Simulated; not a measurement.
# MoS2: response to strain, part 2 of 2

MoS2 is deformed so: equal xx and yy strain of +2 %. What stress and forces result, by LAPW, PAW and all-electron datasets made for the crystal?

DFT PBE; a database cell (COD). «Crystal datasets» are all-electron PAW datasets made for this crystal.

### 5 Datasets made for this crystal

Contents of input.yaml:

```yaml
crystal:
  lattice:
    - [3.2242216336, 0.0, 0.0]
    - [-1.6121108168, 2.7922578422, 0.0]
    - [0.0, 0.0, 12.295]
  atoms:
    - { symbol: Mo, position: [0.3333333333, 0.6666666667, 0.25] }
    - { symbol: Mo, position: [0.6666666667, 0.3333333333, 0.75] }
    - { symbol: S, position: [0.3333333333, 0.6666666667, 0.6275] }
    - { symbol: S, position: [0.6666666667, 0.3333333333, 0.1275] }
    - { symbol: S, position: [0.3333333333, 0.6666666667, 0.8725] }
    - { symbol: S, position: [0.6666666667, 0.3333333333, 0.3725] }
kpoints:
  mp_grid: { grid: [10, 10, 3] }
scf:
  occupations: { method: fermi_dirac, width: 0.03 }
hamiltonian:
  xc: pbe
  pseudopotentials: { kind: all_electron, datasets: crystal }
output:
  forces: true
  stress: true
  eigenvalues: true
  efg: { contact_densities: true }
```

On the command line:

```sh
$ dft run input.yaml --threads 2 --pin off --max-ram 6144MiB --backend cpu --events-out ev --progress --plain --runs-dir out
```

What it wrote:

```text
hamiltonian.pseudopotentials.datasets: crystal makes datasets for this crystal and solves the spheres of its atoms anew in each pass: cutoff 280.0 eV, the density's 1120.0 eV; for an error of 0.50 meV an atom under PBE, 3.0 meV for the cell; an energy difference from a run of another recipe may be off by several times the error for the cell, under r2SCAN by more, where some 0.1 meV an atom stays at smaller errors; S in spheres of 1.080 Å, 6 of its electrons in bands; Mo in spheres of 1.312 Å, 14 of its electrons in bands
band count auto-derived: 37 (N_el = 52.0; filled up to band 26; 32 by the electrons, moments and atoms)
Mo: output.efg is read without spin–orbit coupling, which moves field gradients at and beside such atoms by some per cent and up to a factor of two; PAW files take it under magnetization.noncollinear and magnetization.spin_orbit
Engine: dft
Pseudopotentials: kind: all_electron
Pseudopotential: Mo, paw, valence charge 14, recommended cutoff 280 eV (normal), Koelling and Harmon's equation, gaussian nucleus
Pseudopotential: S, paw, valence charge 6, recommended cutoff 280 eV (normal), Koelling and Harmon's equation, gaussian nucleus
Functional definition: PBE
  parameter kappa = 0.804
  parameter beta = 0.06672455060314922
  exchange = pbe_x(kappa = kappa, mu = beta*pi^2/3)
  correlation = pbe_c(beta = beta)
Crystal: 6 atoms, lattice volume = 110.690 Å³
Basis set: ecut = 280 eV, 1215 PW (Γ), exchange–correlation on 36×36×144 points (8 copies of the dense FFT grid, shifted against one another)
Bands: 37, of which v1, the nominal top of the filled ones, is band 26 counted from 1 (25 counted from 0)
Symmetry: 24 space group operations
Space group: P63/mmc (ITA 194), of the structure as read, at distance tolerance 4.8e-5 Å
k-points: 28 of 300
Non-local potential: Mo, projectors of the file, l = 0: 2, l = 1: 2, l = 2: 2
Non-local potential: S, projectors of the file, l = 0: 1, l = 1: 1, l = 2: 2
PAW form: soft (Blöchl's): semilocal exchange-correlation on the pseudo side does not see the compensation charge
PAW one-centre angular grid: Mo, 590 points (default); XC on its mesh's 1867 points in the sphere
PAW one-centre angular grid: S, 110 points (default); XC on its mesh's 1909 points in the sphere
Initial density: superposition of atomic densities (neutral atoms: chi_scale 0, normalization atom)
Initial wavefunctions: pseudopotential atomic-orbital guess
Functional: x = pbe(κ = 0.804, μ = 0.2195149727645171), c = pbe(β = 0.06672455060314922)
iter 1 solved again at ethr=3.03e-2 eV; its pass at ethr=1.00e-1 eV (dr2=1.57e1 eV) is discarded
SCF iter   1: F=—  HF=-263814.694108 eV  |F-HF|=—  |Δ(HF+E_count)|=         —  Δρ=9.67e-2  dr2=1.60e1  ethr=3.03e-2  ⟨swp⟩=2.1  Hψ=5400  notcnv=0
preconditioner: auto → Resta (q_TF=auto, 2.406 Å⁻¹)  ε∞=5.4  [insulator: Δε(μ)=0.852 eV  Ē_g=10.097 eV  σ=0.030 eV  W_gap=1.00  n_scr=26 (ndim 8)  ℏωp=21.2 eV  f_vac=0.006  D(μ)=0.00/eV (n_scr^D=0)  ε∞_Penn≈5.4]
iter 2 solved again at ethr=2.47e-3 eV; its pass at ethr=3.03e-2 eV (dr2=1.29e0 eV) is discarded
SCF iter   2: F=—  HF=-263811.776062 eV  |F-HF|=—  |Δ(HF+E_count)|=    2.92e0  Δρ=2.63e-2  dr2=1.31e0  ethr=2.47e-3  ⟨swp⟩=3.1  Hψ=4509  notcnv=0  defer=6
SCF iter   3: F=—  HF=-263811.601527 eV  |F-HF|=—  |Δ(HF+E_count)|=   1.75e-1  Δρ=1.48e-2  dr2=2.70e-1  ethr=2.47e-3  ⟨swp⟩=3.1  Hψ=2135  notcnv=0  defer=5
SCF iter   4: F=—  HF=-263811.574235 eV  |F-HF|=—  |Δ(HF+E_count)|=   2.73e-2  Δρ=4.52e-3  dr2=3.43e-2  ethr=5.20e-4  ⟨swp⟩=3.9  Hψ=3164  notcnv=0  defer=12
SCF iter   5: F=—  HF=-263811.576799 eV  |F-HF|=—  |Δ(HF+E_count)|=   2.56e-3  Δρ=1.73e-3  dr2=4.76e-3  ethr=6.60e-5  ⟨swp⟩=3.8  Hψ=2613  notcnv=0  defer=15
SCF iter   6: F=—  HF=-263811.576881 eV  |F-HF|=—  |Δ(HF+E_count)|=   8.14e-5  Δρ=3.55e-4  dr2=2.12e-4  ethr=9.15e-6  ⟨swp⟩=2.9  Hψ=2052  notcnv=0  defer=10
SCF iter   7: F=—  HF=-263811.577124 eV  |F-HF|=—  |Δ(HF+E_count)|=   2.43e-4  Δρ=1.06e-4  dr2=1.73e-5  ethr=4.07e-7  ⟨swp⟩=3.4  Hψ=2586  notcnv=0  defer=9
SCF iter   8: F=—  HF=-263811.577154 eV  |F-HF|=—  |Δ(HF+E_count)|=   3.00e-5  Δρ=3.58e-5  dr2=1.97e-6  ethr=3.33e-8  ⟨swp⟩=3.3  Hψ=2072  notcnv=0  defer=8
SCF iter   9: F=-263811.577160 eV  HF=-263811.577160 eV  |F-HF|=2.10e-7  |Δ(HF+E_count)|=   6.26e-6  Δρ=7.42e-6  dr2=6.84e-8  ethr=3.79e-9  ⟨swp⟩=3.4  Hψ=2216  notcnv=0  defer=6
SCF 1 converged in 9 iterations: F = -263811.577143 eV  dr2 = 6.84e-8
  Residual-converged pass: ⟨swp⟩=4.0  Hψ=2677  notcnv=0  max |occ|·‖R‖ = 6.5e-6 eV (tolerance 6.7e-6 eV)  dr2=7.11e-8  dr2_onsite=2.78e-8  max |Δocc| = 4.6e-10
SCF converged after 9 iterations
Free energy (F): -263811.577143 eV
Harris-Foulkes:  -263811.577143 eV  (|F-HF|=2.10e-7)
Internal energy: -263811.577142 eV  (E = F + TS)
E sigma→0 (E₀):  -263811.577143 eV
Entropy (-TS):   -0.000001 eV (-0.000 meV/atom)
Past the cutoff: the bands carry plane waves up to 1.75 times it, of which those up to 1.5 times it add -0.000261 eV an atom, each by itself; the spheres take 0.000145 eV an atom off the energy for waves past 1.75 times it
By the cutoff:   a pressure is off by up to 0.006 GPa (1.2 times the spheres' own share and the shells' term, over an atom's volume, and 0.004 GPa: a bound that held against runs at twice the plane waves)
Past the cutoffs: a stress includes 0.0009 GPa for waves and charges beyond them, in addition to the slope of what the spheres take
In the spheres:  the bands' charges fall short by 3.3e-7 e at most (sound up to 1e-3)
Fermi energy:    12.157180 eV
--- Per-component energies (eV) ---
  The terms above E_closure are by the made datasets' own strengths, without shells solved beside the bands.
--- Forces (eV/Å), atoms counted from 1 ---
  atom   1  Mo     0.00000000     0.00000000     0.00000000
  atom   2  Mo    -0.00000000    -0.00000000     0.00000000
  atom   3  S      0.00000000     0.00000000    -0.76321088
  atom   4  S      0.00000000    -0.00000000    -0.76321088
  atom   5  S     -0.00000000     0.00000000     0.76321088
  atom   6  S     -0.00000000    -0.00000000     0.76321088
  max |Σ_I F_I| component: 1.11e-16 eV/Å
--- Stress (GPa, compression-positive) ---
       -0.296158       0.000000       0.000000
        0.000000      -0.296158       0.000000
        0.000000       0.000000       8.745879
  P = ⅓ Tr σ = 2.7179 GPa (27.179 kbar)
--- PAW observables at the nuclei: V_zz in 10²¹ V/m², potentials from the cell's mean, atoms counted from 1 ---
  atom   1  Mo V_zz =    -9.250975   η = 0.0000   by run symmetry: allowed
            electrostatic potential = -6350.649892 V   contact ρ = 595309.332523 e/Å³
  atom   2  Mo V_zz =    -9.250975   η = 0.0000   by run symmetry: allowed
            electrostatic potential = -6350.649892 V   contact ρ = 595309.332523 e/Å³
  atom   3  S  V_zz =    -6.277092   η = 0.0000   by run symmetry: allowed
            electrostatic potential = -1636.033097 V   contact ρ = 19789.074254 e/Å³
  atom   4  S  V_zz =    -6.277092   η = 0.0000   by run symmetry: allowed
            electrostatic potential = -1636.033097 V   contact ρ = 19789.074254 e/Å³
  atom   5  S  V_zz =    -6.277092   η = 0.0000   by run symmetry: allowed
            electrostatic potential = -1636.033097 V   contact ρ = 19789.074254 e/Å³
  atom   6  S  V_zz =    -6.277092   η = 0.0000   by run symmetry: allowed
            electrostatic potential = -1636.033097 V   contact ρ = 19789.074254 e/Å³
--- Band table (eV; the first three rows and the last of 28) ---
  k-point 0: bands = ["-49.8859", "-49.8859", "-24.0050", "-24.0049", "-23.8582", "-23.8582", "-23.8582", "-23.8582", "-3.2482", "-3.0447", "-1.8464", "-1.4854", "4.9001", "5.8083", "8.0524", "8.0524", "8.0634", "8.0634", "8.5763", "9.2036", "9.2036", "9.2425", "9.2425", "10.6623", "10.8908", "11.8911", "13.6651", "13.6651", "13.6813", "13.6813", "13.9888", "13.9888", "14.1379"]
  k-point 1: bands = ["-49.8859", "-49.8859", "-24.0050", "-24.0050", "-23.8582", "-23.8582", "-23.8582", "-23.8582", "-3.2047", "-3.1044", "-1.7490", "-1.5700", "5.0885", "5.5298", "8.0551", "8.0551", "8.0606", "8.0606", "9.0041", "9.2133", "9.2133", "9.2327", "9.2327", "9.8845", "11.4355", "11.7858", "13.6668", "13.6668", "13.6743", "13.6743", "14.0287", "14.0287", "14.1027"]
  k-point 2: bands = ["-49.8828", "-49.8828", "-23.9985", "-23.9985", "-23.8912", "-23.8912", "-23.8657", "-23.8657", "-3.1066", "-2.9053", "-1.7890", "-1.4444", "5.0549", "5.9549", "7.7592", "7.7803", "8.1295", "8.1987", "8.2159", "8.7949", "8.9843", "9.0284", "9.5397", "10.7586", "10.8596", "11.5567", "13.5137", "13.5977", "13.7186", "13.8091", "13.9060", "13.9272", "13.9623"]
  k-point 27: bands = ["-49.8501", "-49.8501", "-24.1278", "-24.1278", "-24.0498", "-24.0498", "-23.9293", "-23.9293", "-1.2089", "-1.1904", "-0.9620", "-0.9423", "5.5906", "5.6538", "6.1134", "6.1920", "7.0764", "7.1550", "7.3112", "7.4358", "8.0976", "8.2562", "9.0747", "9.2245", "10.7278", "10.7832", "12.5242", "12.5368", "14.0287", "14.2551", "14.4420", "14.5494", "15.6314"]
```

Run time: 7.7 s. Hardware: 2 threads of Intel Xeon 6975P-C (Granite Rapids), shared host; peak memory 0.78 GiB.

This run gives: pressure 2.72 GPa; gap on the k mesh 0.63 eV; largest force 0.763 eV/Å; Vzz Mo1 -9.25 (η = 0.00), S3 -6.28 (η = 0.00) (10²¹ V/m²).

### 6 Side by side

Stress (GPa, compression positive):

| method | xx | yy | zz | yz | xz | xy |
| --- | --- | --- | --- | --- | --- | --- |
| LAPW | -0.29 | -0.29 | 8.75 | 0.00 | 0.00 | 0.00 |
| PAW | -0.31 | -0.31 | 8.73 | 0.00 | 0.00 | 0.00 |
| crystal datasets | -0.30 | -0.30 | 8.75 | 0.00 | 0.00 | 0.00 |

Forces (eV/Å):

| atom | LAPW x | LAPW y | LAPW z | PAW x | PAW y | PAW z | crystal datasets x | crystal datasets y | crystal datasets z |
| --- | --- | --- | --- | --- | --- | --- | --- | --- | --- |
| Mo1 | 0.000 | 0.000 | 0.000 | 0.000 | 0.000 | 0.000 | 0.000 | 0.000 | 0.000 |
| Mo2 | 0.000 | 0.000 | 0.000 | 0.000 | 0.000 | 0.000 | 0.000 | 0.000 | 0.000 |
| S3 | 0.000 | 0.000 | -0.763 | 0.000 | 0.000 | -0.762 | 0.000 | 0.000 | -0.763 |
| S4 | 0.000 | 0.000 | -0.763 | 0.000 | 0.000 | -0.762 | 0.000 | 0.000 | -0.763 |
| S5 | 0.000 | 0.000 | 0.763 | 0.000 | 0.000 | 0.762 | 0.000 | 0.000 | 0.763 |
| S6 | 0.000 | 0.000 | 0.763 | 0.000 | 0.000 | 0.762 | 0.000 | 0.000 | 0.763 |

```
          method  pressure (GPa)  gap on the k mesh (eV)  largest force (eV/Å)  Vzz Mo1 (10²¹ V/m²)  Vzz S3 (10²¹ V/m²)  SCF cycles, all passes
            LAPW            2.72                    0.63                 0.763                    –                   –                       8
             PAW            2.70                    0.62                 0.762                -9.24               -6.27                       7
crystal datasets            2.72                    0.63                 0.763                -9.25               -6.28                       9
```

### 7 Outcome

The summary covers parts 1 to 2.

```
                                 quantity                                           value
                                 pressure  LAPW 2.72, PAW 2.70, crystal datasets 2.72 GPa
largest shear or deviatoric stress (LAPW)                                        6.03 GPa
```

**Reading.** The largest part of the stress beyond the pressure is 6.03 GPa in size, in the zz component; the atoms are carried along and not relaxed. No run of the undeformed cell stands beside it, so the pressure holds what the given cell had before the change. PAW: stress within 0.02 GPa of LAPW, forces within 1 meV/Å. Crystal datasets: stress within 0.01 GPa of LAPW, forces within 1 meV/Å.
